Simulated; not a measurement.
## ScHg: convergence with scf exx energy threshold

Input of the first run (scf exx energy threshold 0.01); the others differ in this setting and in those tied to it:

The input input.yaml:

```yaml
crystal:
  lattice:
    - [3.48, 0.0, 0.0]
    - [0.0, 3.48, 0.0]
    - [0.0, 0.0, 3.48]
  atoms:
    - { symbol: Hg, position: [0.0, 0.0, 0.0] }
    - { symbol: Sc, position: [0.5, 0.5, 0.5] }
hamiltonian:
  xc: hse06
  pseudopotentials: { kind: nc }
kpoints:
  mp_grid: { grid: [4, 4, 4] }
scf:
  occupations: { method: fermi_dirac, width: 0.1 }
  exx: { energy_threshold: 0.01 }
output:
  forces: true
  stress: true
  eigenvalues: true
```

Potentials or basis: NC with PseudoDojo standard (PBE files).

Launch:

```bash
$ dft run input.yaml --threads 2 --pin off --max-ram 5632MiB --backend cpu --events-out ev --progress --plain --runs-dir out
```

Hardware: 2 threads of Arm Neoverse V1, on a shared host.

| scf exx energy threshold | energy less the tightest run, at zero smearing (meV/atom) | SCF cycles | CPU time (s) | peak memory (GiB) |
| --- | --- | --- | --- | --- |
| 0.01 | 0.00 | 21 | 51 | 1.3 |
| 0.001 | 0.00 | 21 | 50 | 1.3 |
| 0.0001 | 0.00 | 21 | 50 | 1.3 |
| 1e-05 | 0.00 | 21 | 52 | 1.3 |
| 1e-06 | 0.00 | 23 | 50 | 1.3 |
| 1e-07 | 0.00 | 27 | 60 | 1.3 |

Against the tightest run, the energy stays within 1 meV/atom from 0.01 on. The tightest run that finished is the yardstick and may itself not be fully converged.

Caveat, for the tightest run too: the k mesh is coarse (spacing up to 0.45 Å⁻¹), so the values aren't converged, least of all with exact exchange. Spin-orbit coupling is left out, which matters for the levels of Hg.
